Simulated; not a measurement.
# Al₂Ru: a line through an energy map, part 2 of 2

One line of a two-coordinate grid on Al2Ru (I4/mmm, No. 139; 9 atoms in the cell): slide along a2 is varied, at slide along a1 = 0.000.

DFT PBEsol, scalar-relativistic, plane waves, PAW.

### 6 Grid point (0/12, 3/12) of the map's two axes

File input.yaml:

```yaml
crystal:
  lattice:
    - [-3.1212739069, 0.0, 0.0]
    - [0.0, -3.1212739069, 0.0]
    - [1.5606369534, 0.7803184767, 12.6331196183]
  atoms:
    - { symbol: Al, position: [0.8863601702, 0.7348550851, 0.6060203403] }
    - { symbol: Al, position: [0.2196935035, 0.1515217518, 0.272687007] }
    - { symbol: Al, position: [0.5530268368, 0.3181884184, 0.9393536737] }
    - { symbol: Al, position: [0.7803064965, 0.6818282482, 0.393912993] }
    - { symbol: Al, position: [0.1136398298, 0.0984949149, 0.0605796597] }
    - { symbol: Al, position: [0.4469731632, 0.2651615816, 0.7272463263] }
    - { symbol: Ru, position: [0.6666666667, 0.6250083333, 0.1666333333] }
    - { symbol: Ru, position: [0.0, -0.208325, 0.8333] }
    - { symbol: Ru, position: [0.3333333333, 0.2083416667, 0.4999666667] }
basis:
  ecutwfc: 420
kpoints:
  mp_grid: { grid: [12, 12, 3] }
hamiltonian:
  xc: pbesol
  pseudopotentials: { kind: paw, paw: { folder: soft_1 } }
scf:
  occupations: { method: gaussian, width: 0.15 }
output:
  forces: true
  stress: true
  eigenvalues: true
```

Run with:

```console
$ dft run input.yaml --threads 4 --pin off --max-ram 8192MiB --backend cpu --events-out ev --progress --plain --runs-dir out
```

The log of the run, cut to the lines that bear on the results:

```text
Warning: <dir> the record states the generating functional pbe (its physics header spells it `PBE`), which answers neither for hamiltonian.xc's functional nor for the pbesol family's — results may be inconsistent (PPs are generated against a specific XC)
[...]
Warning: crystal.symmetry: narrowed to the stabiliser of the k-point mesh — unitary ops 4 → 2; excluded 2 operations that carry a point of the 12×12×3 mesh (shift [0, 0, 0]) off the mesh (the run samples exactly the mesh kpoints.mp_grid names, as under crystal.symmetry.detect: false, and [...]
Warning: RAYON_NUM_THREADS=4 ignored (pool sized by the plan → 4); use --threads N
[...]
Pseudopotentials: kind: paw
Pseudopotential: Al, paw, valence charge 3, recommended cutoff 420 eV (normal), <dir>
Pseudopotential: Ru, paw, valence charge 16, recommended cutoff 420 eV (normal), <dir>
Functional definition: PBEsol
[...]
Crystal: 9 atoms, lattice volume = 123.076 Å³
Basis set: ecut = 420 eV, 2441 PW (Γ), exchange–correlation on 48×48×180 points (8 copies of the dense FFT grid, shifted against one another)
Bands: 42, of which v1, the nominal top of the filled ones, is band 33 counted from 1 (32 counted from 0)
Symmetry: 2 space group operations
k-points: 218 of 432
[...]
SCF iter   1: F=—  HF=-20606.816398 eV  |F-HF|=—  |Δ(HF+E_count)|=         —  Δρ=1.26e-1  dr2=2.66e1  ethr=3.10e-3  ⟨swp⟩=7.3  Hψ=38551  notcnv=0
[...]
SCF iter   8: F=-20601.555829 eV  HF=-20601.555829 eV  |F-HF|=1.67e-8  |Δ(HF+E_count)|=   5.40e-8  Δρ=3.94e-6  dr2=2.28e-8  ethr=1.52e-10  ⟨swp⟩=11.4  Hψ=39664  notcnv=0
[...]
SCF converged after 8 iterations
Free energy (F): -20601.555829 eV
[...]
E sigma→0 (E₀):  -20601.546265 eV
Entropy (-TS):   -0.019129 eV (-2.125 meV/atom)
Fermi energy:    14.012264 eV
[...]
--- Forces (eV/Å), atoms counted from 1 ---
  atom   1  Al     0.00083882     0.03255416     0.02285044
  atom   2  Al     0.00069148     0.04347509    -0.08909648
  atom   3  Al     0.00070355    -2.03092817    -2.33351597
  atom   4  Al    -0.00083882    -0.03255416    -0.02285044
  atom   5  Al    -0.00070355     2.03092817     2.33351597
  atom   6  Al    -0.00069148    -0.04347509     0.08909648
  atom   7  Ru    -0.00046620     0.79324955     0.30350411
  atom   8  Ru     0.00046620    -0.79324955    -0.30350411
[...]
--- Stress (GPa, compression-positive) ---
        4.324944      -0.010770      -0.010986
       -0.010770      -1.133498       7.775381
       -0.010986       7.775381       4.986364
  P = ⅓ Tr σ = 2.7259 GPa (27.259 kbar)
--- Band table (eV; the first three rows and the last of 218) ---
[...]
```

Wall time 14 s (4 threads of Arm Neoverse V2, shared host); peak memory 0.99 GiB.

On the map this point reads 134 meV/Å².

### 7 The run at (0/12, 4/12) of the map's two axes

File input.yaml:

```yaml
crystal:
  lattice:
    - [-3.1212739069, 0.0, 0.0]
    - [0.0, -3.1212739069, 0.0]
    - [1.5606369534, 0.5202123178, 12.6331196183]
  atoms:
    - { symbol: Al, position: [0.8863601702, 0.6843533901, 0.6060203403] }
    - { symbol: Al, position: [0.2196935035, 0.1287978345, 0.272687007] }
    - { symbol: Al, position: [0.5530268368, 0.2399089456, 0.9393536737] }
    - { symbol: Al, position: [0.7803064965, 0.6490021655, 0.393912993] }
    - { symbol: Al, position: [0.1136398298, 0.0934466099, 0.0605796597] }
    - { symbol: Al, position: [0.4469731632, 0.2045577211, 0.7272463263] }
    - { symbol: Ru, position: [0.6666666667, 0.6111222222, 0.1666333333] }
    - { symbol: Ru, position: [0.0, -0.2777666667, 0.8333] }
    - { symbol: Ru, position: [0.3333333333, 0.1666777778, 0.4999666667] }
basis:
  ecutwfc: 420
kpoints:
  mp_grid: { grid: [12, 12, 3] }
hamiltonian:
  xc: pbesol
  pseudopotentials: { kind: paw, paw: { folder: soft_1 } }
scf:
  occupations: { method: gaussian, width: 0.15 }
output:
  forces: true
  stress: true
  eigenvalues: true
```

Run with:

```console
$ dft run input.yaml --threads 4 --pin off --max-ram 8192MiB --backend cpu --events-out ev --progress --plain --runs-dir out
```

The log of the run, cut to the lines that bear on the results:

```text
Warning: <dir> the record states the generating functional pbe (its physics header spells it `PBE`), which answers neither for hamiltonian.xc's functional nor for the pbesol family's — results may be inconsistent (PPs are generated against a specific XC)
[...]
Warning: crystal.symmetry: narrowed to the stabiliser of the k-point mesh — unitary ops 4 → 2; excluded 2 operations that carry a point of the 12×12×3 mesh (shift [0, 0, 0]) off the mesh (the run samples exactly the mesh kpoints.mp_grid names, as under crystal.symmetry.detect: false, and [...]
Warning: RAYON_NUM_THREADS=4 ignored (pool sized by the plan → 4); use --threads N
[...]
[... 4 set-up lines as earlier in the session ...]
[...]
Crystal: 9 atoms, lattice volume = 123.076 Å³
Basis set: ecut = 420 eV, 2429 PW (Γ), exchange–correlation on 48×48×180 points (8 copies of the dense FFT grid, shifted against one another)
Bands: 42, of which v1, the nominal top of the filled ones, is band 33 counted from 1 (32 counted from 0)
[... 1 set-up line as earlier in the session ...]
k-points: 218 of 432
[...]
SCF iter   1: F=—  HF=-20606.058576 eV  |F-HF|=—  |Δ(HF+E_count)|=         —  Δρ=1.26e-1  dr2=2.67e1  ethr=3.10e-3  ⟨swp⟩=7.3  Hψ=38822  notcnv=0
[...]
SCF iter   9: F=-20600.834351 eV  HF=-20600.834351 eV  |F-HF|=1.41e-8  |Δ(HF+E_count)|=   1.58e-7  Δρ=4.52e-6  dr2=2.12e-8  ethr=1.52e-10  ⟨swp⟩=10.4  Hψ=39938  notcnv=0
[...]
SCF converged after 9 iterations
Free energy (F): -20600.834351 eV
[...]
E sigma→0 (E₀):  -20600.820458 eV
Entropy (-TS):   -0.027786 eV (-3.087 meV/atom)
Fermi energy:    14.036895 eV
[...]
--- Forces (eV/Å), atoms counted from 1 ---
  atom   1  Al     0.00061787     0.03342416     0.03701733
  atom   2  Al     0.00018056     0.04426744    -0.14049613
  atom   3  Al     0.00025806    -1.86942383    -3.63285146
  atom   4  Al    -0.00061787    -0.03342416    -0.03701733
  atom   5  Al    -0.00025806     1.86942383     3.63285146
  atom   6  Al    -0.00018056    -0.04426744     0.14049613
  atom   7  Ru    -0.00050361     0.77633697     0.47081370
  atom   8  Ru     0.00050361    -0.77633697    -0.47081370
[...]
--- Stress (GPa, compression-positive) ---
        6.725976      -0.010245      -0.011103
       -0.010245      -1.858347       7.298757
       -0.011103       7.298756       7.681665
  P = ⅓ Tr σ = 4.1831 GPa (41.831 kbar)
--- Band table (eV; the first three rows and the last of 218) ---
[...]
```

Wall time 14 s (4 threads of Arm Neoverse V2, shared host); peak memory 0.98 GiB.

Energy on the map's scale: 208 meV/Å².

### 8 Grid point (0/12, 5/12) of the map's two axes

File input.yaml:

```yaml
crystal:
  lattice:
    - [-3.1212739069, 0.0, 0.0]
    - [0.0, -3.1212739069, 0.0]
    - [1.5606369534, 0.2601061589, 12.6331196183]
  atoms:
    - { symbol: Al, position: [0.8863601702, 0.633851695, 0.6060203403] }
    - { symbol: Al, position: [0.2196935035, 0.1060739172, 0.272687007] }
    - { symbol: Al, position: [0.5530268368, 0.1616294728, 0.9393536737] }
    - { symbol: Al, position: [0.7803064965, 0.6161760828, 0.393912993] }
    - { symbol: Al, position: [0.1136398298, 0.088398305, 0.0605796597] }
    - { symbol: Al, position: [0.4469731632, 0.1439538605, 0.7272463263] }
    - { symbol: Ru, position: [0.6666666667, 0.5972361111, 0.1666333333] }
    - { symbol: Ru, position: [0.0, -0.3472083333, 0.8333] }
    - { symbol: Ru, position: [0.3333333333, 0.1250138889, 0.4999666667] }
basis:
  ecutwfc: 420
kpoints:
  mp_grid: { grid: [12, 12, 3] }
hamiltonian:
  xc: pbesol
  pseudopotentials: { kind: paw, paw: { folder: soft_1 } }
scf:
  occupations: { method: gaussian, width: 0.15 }
output:
  forces: true
  stress: true
  eigenvalues: true
```

Run with:

```console
$ dft run input.yaml --threads 4 --pin off --max-ram 8192MiB --backend cpu --events-out ev --progress --plain --runs-dir out
```

The log of the run, cut to the lines that bear on the results:

```text
Warning: <dir> the record states the generating functional pbe (its physics header spells it `PBE`), which answers neither for hamiltonian.xc's functional nor for the pbesol family's — results may be inconsistent (PPs are generated against a specific XC)
[...]
Warning: crystal.symmetry: narrowed to the stabiliser of the k-point mesh — unitary ops 4 → 2; excluded 2 operations that carry a point of the 12×12×3 mesh (shift [0, 0, 0]) off the mesh (the run samples exactly the mesh kpoints.mp_grid names, as under crystal.symmetry.detect: false, and [...]
Warning: RAYON_NUM_THREADS=4 ignored (pool sized by the plan → 4); use --threads N
[...]
[... 4 set-up lines as earlier in the session ...]
[...]
Crystal: 9 atoms, lattice volume = 123.076 Å³
Basis set: ecut = 420 eV, 2431 PW (Γ), exchange–correlation on 48×48×180 points (8 copies of the dense FFT grid, shifted against one another)
Bands: 42, of which v1, the nominal top of the filled ones, is band 33 counted from 1 (32 counted from 0)
[... 1 set-up line as earlier in the session ...]
k-points: 218 of 432
[...]
SCF iter   1: F=—  HF=-20605.434697 eV  |F-HF|=—  |Δ(HF+E_count)|=         —  Δρ=1.24e-1  dr2=2.64e1  ethr=3.10e-3  ⟨swp⟩=7.4  Hψ=38982  notcnv=0
[...]
SCF iter   9: F=-20600.267913 eV  HF=-20600.267913 eV  |F-HF|=2.40e-8  |Δ(HF+E_count)|=   2.83e-7  Δρ=5.31e-6  dr2=3.42e-8  ethr=1.52e-10  ⟨swp⟩=10.5  Hψ=39901  notcnv=0
[...]
SCF converged after 9 iterations
Free energy (F): -20600.267913 eV
[...]
E sigma→0 (E₀):  -20600.250148 eV
Entropy (-TS):   -0.035529 eV (-3.948 meV/atom)
Fermi energy:    14.026845 eV
[...]
--- Forces (eV/Å), atoms counted from 1 ---
  atom   1  Al     0.00030644     0.02178346     0.05684641
  atom   2  Al    -0.00029421     0.02927204    -0.20047917
  atom   3  Al    -0.00053001    -1.12952000    -4.65058492
  atom   4  Al    -0.00030644    -0.02178346    -0.05684641
  atom   5  Al     0.00053001     1.12952000     4.65058492
  atom   6  Al     0.00029421    -0.02927204     0.20047917
  atom   7  Ru     0.00019312     0.48841215     0.68414424
  atom   8  Ru    -0.00019312    -0.48841215    -0.68414424
[...]
--- Stress (GPa, compression-positive) ---
        8.250188      -0.003683      -0.002945
       -0.003683      -2.514828       4.477895
       -0.002945       4.477895      10.142549
  P = ⅓ Tr σ = 5.2926 GPa (52.926 kbar)
--- Band table (eV; the first three rows and the last of 218) ---
[...]
```

Wall time 15 s (4 threads of Arm Neoverse V2, shared host); peak memory 0.99 GiB.

Energy on the map's scale: 266 meV/Å².

### 9 Results

What follows sums up all 2 parts.

```
slide along a2  step  energy (meV/Å²)  slope (meV/Å² per unit fraction)  pressure (GPa)  largest force on an atom (eV/Å)
         0.000     –                0                                 0            0.00                             0.00
         0.083     3               17                               402            0.35                             0.96
         0.167     5               65                               729            1.33                             2.00
         0.250     6              134                               897            2.73                             3.09
         0.333     7              208                               839            4.18                             4.09
         0.417     8              266                               512            5.29                             4.79
         0.500     –              288                                 0            5.69                             5.03
         0.583     –              266                              −512            5.29                             4.79
         0.667     –              208                              −839            4.18                             4.09
         0.750     –              134                              −897            2.73                             3.09
         0.833     –               65                              −729            1.33                             2.00
         0.917     –               17                              −402            0.35                             0.96
```

Energies count from the perfect crystal. Rows without a step come from runs not printed here or follow by symmetry. Slopes come from the forces (and the stress, where the cell changes), not from differences of energies.

```
                                                    run       outcome
step 4, run with symmetry.detect false (against step 3)  0.0 meV/atom
```

What this shows: The lowest point of the line is at 0.000, 0 meV/Å² from the zero. The highest point computed, at 0.500, lies 288 meV/Å² above the lowest. This is one cut through a surface in two coordinates; it holds the lowest point sampled, which need not be a minimum. A rigid map gives upper bounds: relaxing the other coordinates can only lower a point.
